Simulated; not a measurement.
Molecular dynamics of Mg2Cu3Si

input.yaml

```yaml
crystal:
  lattice:
    - [-2.510739, -4.348728, 0.0]
    - [7.532218, -4.348728, 0.0]
    - [0.0, 0.0, 7.882955]
  atoms:
    - { symbol: Mg, position: [0.01934457, 0.32335255, 0.04097949] }
    - { symbol: Mg, position: [0.01471619, 0.69606916, 0.55164637] }
    - { symbol: Mg, position: [-0.02962488, 0.65432205, 0.92762033] }
    - { symbol: Mg, position: [-0.01117612, 0.33037867, 0.46156648] }
    - { symbol: Si, position: [0.47833881, 0.51289245, -0.01288826] }
    - { symbol: Si, position: [0.48238253, 0.50526673, 0.49860396] }
    - { symbol: Cu, position: [0.22621366, 0.44176448, 0.73674466] }
    - { symbol: Cu, position: [-0.01128728, 0.81580811, 0.23984076] }
    - { symbol: Cu, position: [0.22671623, 0.56227212, 0.238094] }
    - { symbol: Cu, position: [0.72917572, 0.42411646, 0.76902055] }
    - { symbol: Cu, position: [0.02248578, 0.1670605, 0.7787554] }
    - { symbol: Cu, position: [0.74271375, 0.5500845, 0.22784427] }
    - { symbol: Mg, position: [0.51173122, 0.82208104, 0.04841834] }
    - { symbol: Mg, position: [0.47901049, 0.16020271, 0.57832368] }
    - { symbol: Mg, position: [0.51352671, 0.15618306, 0.93796307] }
    - { symbol: Mg, position: [0.49001755, 0.82256895, 0.42880439] }
    - { symbol: Si, position: [0.03162267, -0.01009218, 0.01636307] }
    - { symbol: Si, position: [0.0301318, 0.02383576, 0.50949912] }
    - { symbol: Cu, position: [0.73157955, 0.91790745, 0.75563555] }
    - { symbol: Cu, position: [0.5126556, 0.33289496, 0.28412369] }
    - { symbol: Cu, position: [0.76106846, 0.08836478, 0.22987172] }
    - { symbol: Cu, position: [0.27355725, 0.92476109, 0.75520445] }
    - { symbol: Cu, position: [0.50105602, 0.68302416, 0.74667225] }
    - { symbol: Cu, position: [0.27889527, 0.09116779, 0.24251445] }
basis:
  ecutwfc: 420.0
kpoints:
  mp_grid: { grid: [2, 1, 2] }
hamiltonian:
  xc: pbe
scf:
  occupations: { method: fermi_dirac, width: 0.05 }
  lower_state_search: "off"
md:
  timestep: 2
  n_steps: 130
  ensemble: nvt_nose_hoover
  temperature: 1920.0
  initial_velocities: maxwell_boltzmann
  seed: 727136
  nose_hoover: { tau: 50.0, chain_length: 3 }
```

Command:

```bash
$ dft run input.yaml --threads 2 --pin off --max-ram 5120MiB --backend cpu --events-out ev --progress --plain --runs-dir out
```

It goes on from the last frame of an earlier run, with new velocities.

Output, in part (step lines):

```
md step     0: t =     0.00 fs  T =  1920.0 K  F+E_penalty+E_count = -97438.65444062 eV  E_kin = 5.708122 eV  conserved = -97432.94631906 eV  (12 SCF iters)
md step     1: t =     2.00 fs  T =  1937.2 K  F+E_penalty+E_count = -97438.70566029 eV  E_kin = 5.759235 eV  conserved = -97432.94640504 eV  (10 SCF iters)
md step     2: t =     4.00 fs  T =  1935.5 K  F+E_penalty+E_count = -97438.70076561 eV  E_kin = 5.754225 eV  conserved = -97432.94635663 eV  (10 SCF iters)
md step     3: t =     6.00 fs  T =  1915.3 K  F+E_penalty+E_count = -97438.64069666 eV  E_kin = 5.694052 eV  conserved = -97432.94617209 eV  (11 SCF iters)
md step     4: t =     8.00 fs  T =  1877.7 K  F+E_penalty+E_count = -97438.52877200 eV  E_kin = 5.582227 eV  conserved = -97432.94585127 eV  (11 SCF iters)
md step     5: t =    10.00 fs  T =  1824.7 K  F+E_penalty+E_count = -97438.37063781 eV  E_kin = 5.424732 eV  conserved = -97432.94539951 eV  (5 SCF iters)
md step     6: t =    12.00 fs  T =  1759.1 K  F+E_penalty+E_count = -97438.17413520 eV  E_kin = 5.229846 eV  conserved = -97432.94482765 eV  (5 SCF iters)
md step     7: t =    14.00 fs  T =  1684.4 K  F+E_penalty+E_count = -97437.94904948 eV  E_kin = 5.007829 eV  conserved = -97432.94415677 eV  (4 SCF iters)
[... lines left out ...]
md step   130: t =   260.00 fs  T =  2033.6 K  F+E_penalty+E_count = -97435.03496215 eV  E_kin = 6.045964 eV  conserved = -97432.93788975 eV  (11 SCF iters)
```

The steps, from the saved trajectory:

| time (fs) | T (K) | potential energy less start (eV) | conserved less start (meV/atom) |
| --- | --- | --- | --- |
| 0.0 | 1920 | 0.000 | 0.00 |
| 8.0 | 1878 | 0.126 | 0.02 |
| 16.0 | 1605 | 0.948 | 0.12 |
| 24.0 | 1317 | 1.848 | 0.22 |
| 32.0 | 1223 | 2.230 | 0.22 |
| 40.0 | 1328 | 2.102 | 0.14 |
| 48.0 | 1463 | 1.993 | 0.06 |
| 56.0 | 1450 | 2.404 | 0.11 |
| 64.0 | 1312 | 3.198 | 0.24 |
| 72.0 | 1251 | 3.719 | 0.29 |
| 80.0 | 1365 | 3.679 | 0.26 |
| 88.0 | 1571 | 3.334 | 0.19 |
| 96.0 | 1702 | 3.178 | 0.16 |
| 104.0 | 1675 | 3.461 | 0.22 |
| 112.0 | 1595 | 3.883 | 0.33 |
| 120.0 | 1680 | 3.821 | 0.36 |
| 128.0 | 1969 | 3.180 | 0.21 |
| 136.0 | 2172 | 2.808 | 0.14 |
| 144.0 | 2116 | 3.166 | 0.26 |
| 152.0 | 1982 | 3.709 | 0.38 |
| 160.0 | 2009 | 3.756 | 0.37 |
| 168.0 | 2186 | 3.344 | 0.27 |
| 176.0 | 2304 | 3.075 | 0.19 |
| 184.0 | 2202 | 3.401 | 0.25 |
| 192.0 | 1955 | 4.112 | 0.32 |
| 200.0 | 1748 | 4.697 | 0.45 |
| 208.0 | 1806 | 4.513 | 0.39 |
| 216.0 | 2023 | 3.867 | 0.26 |
| 224.0 | 2131 | 3.533 | 0.22 |
| 232.0 | 2030 | 3.786 | 0.26 |
| 240.0 | 1815 | 4.361 | 0.32 |
| 248.0 | 1669 | 4.744 | 0.42 |
| 256.0 | 1820 | 4.268 | 0.46 |

The run went to its last step. The conserved energy stayed within 0.49 meV per atom of its start (net change 0.35 meV per atom), so the integration is sound. A run of 0.26 ps of so small a system gives no equilibrium averages. Limits of this set-up: coarse k mesh.

Mean squared displacements from the first frame to the last, about the centre of mass: Mg 0.14 Å², Si 0.10 Å², Cu 0.10 Å².

Last frame:

```xyz
24
Lattice="-2.5107 -4.3487 0.0000 7.5322 -4.3487 0.0000 0.0000 0.0000 7.8830" Properties=species:S:1:pos:R:3
Mg 2.622 -1.569 0.373
Mg 5.012 -2.826 4.052
Mg 4.899 -3.107 7.385
Mg 2.649 -1.201 3.773
Si 2.314 -4.089 0.104
Si 2.301 -4.416 3.822
Cu 2.832 -2.710 5.858
Cu 6.231 -3.979 2.143
Cu 3.712 -3.634 1.845
Cu 1.122 -4.777 6.106
Cu 1.051 -0.911 6.000
Cu 2.665 -5.922 1.804
Mg 5.078 -5.849 0.235
Mg 0.010 -2.740 4.172
Mg -0.023 -2.740 7.446
Mg 5.248 -6.001 3.867
Si -0.111 0.123 0.236
Si 0.083 -0.313 4.069
Cu 5.045 -6.963 6.042
Cu 1.104 -3.798 2.248
Cu -1.210 -3.548 1.715
Cu 6.262 -4.899 5.895
Cu 3.601 -5.214 5.798
Cu 0.269 -1.504 1.777
```

Run time: 11 min on 2 threads of Intel(R) Xeon(R) Platinum 8488C (Sapphire Rapids) (shared host), peak memory 1.2 GiB.
